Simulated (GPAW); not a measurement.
The system is AgAu3.

```xyz
4
Lattice="4.1216 0.0000 0.0000 0.0000 4.1216 0.0000 0.0000 0.0000 4.1216" Properties=species:S:1:pos:R:3 pbc="T T T"
Au    0.0000    0.0000    2.0608
Au    0.0000    2.0608    0.0000
Au    2.0608    0.0000    0.0000
Ag    2.0608    2.0608    2.0608
```

The cell comes from a database or a generator and needn't be the stable form of this composition.

```yaml
Program: GPAW 26.7.0
Task: relaxation of cell and atoms
Functional: PBEsol
Dispersion: D3(BJ)+ATM
Potentials_or_basis: PAW data sets generated in the run's folder for this functional
Cutoff: 600 eV
Basis: pw
k_mesh: 7 × 7 × 7
Occupations: fermi-dirac, width 0.05 eV
Spin: no spin polarisation
```

At the start: pressure -7.9 GPa; volume 17.50 Å³/atom.

Q: Where does the relaxation end?

A: Over 4 steps the energy falls by 23.3 meV/atom and the volume is 16.63 Å³/atom (-5.0 %); space group Pm-3m (No. 221, to 0.05 Å).

The path:
| step | energy change (eV) | largest force (eV/Å) | pressure (GPa) | volume (Å³) |
| --- | --- | --- | --- | --- |
| 1 | 0.0000 | 0.0000 | -7.89 | 70.02 |
| 2 | -0.0291 | 0.0000 | -6.68 | 69.37 |
| 3 | -0.0920 | 0.0000 | 0.97 | 66.11 |
| 4 | -0.0930 | 0.0000 | -0.09 | 66.50 |

Final structure:
```cif
data_structure
_symmetry_space_group_name_H-M 'P 1'
_symmetry_Int_Tables_number 1
_cell_length_a 4.0514
_cell_length_b 4.0514
_cell_length_c 4.0514
_cell_angle_alpha 90.000
_cell_angle_beta 90.000
_cell_angle_gamma 90.000
_cell_volume 66.50
loop_
_atom_site_label
_atom_site_type_symbol
_atom_site_fract_x
_atom_site_fract_y
_atom_site_fract_z
_atom_site_occupancy
Au1 Au 0.00000 0.00000 0.50000 1
Au2 Au 0.00000 0.50000 0.00000 1
Au3 Au 0.50000 0.00000 0.00000 1
Ag1 Ag 0.50000 0.50000 0.50000 1
```

Caveat: with this Au data set, volumes or pressures lay over 1.5 % or 2 GPa off other programs in two to four cells of ten; the real-space grid changes only in steps as the cell moves; pairwise dispersion overbinds metals, which lowers pressure and volume.

Timing: the GPAW run behind this (4 atoms in its input) took 2.9 min of wall time on one thread of Arm Neoverse V1. The host was shared with other jobs.
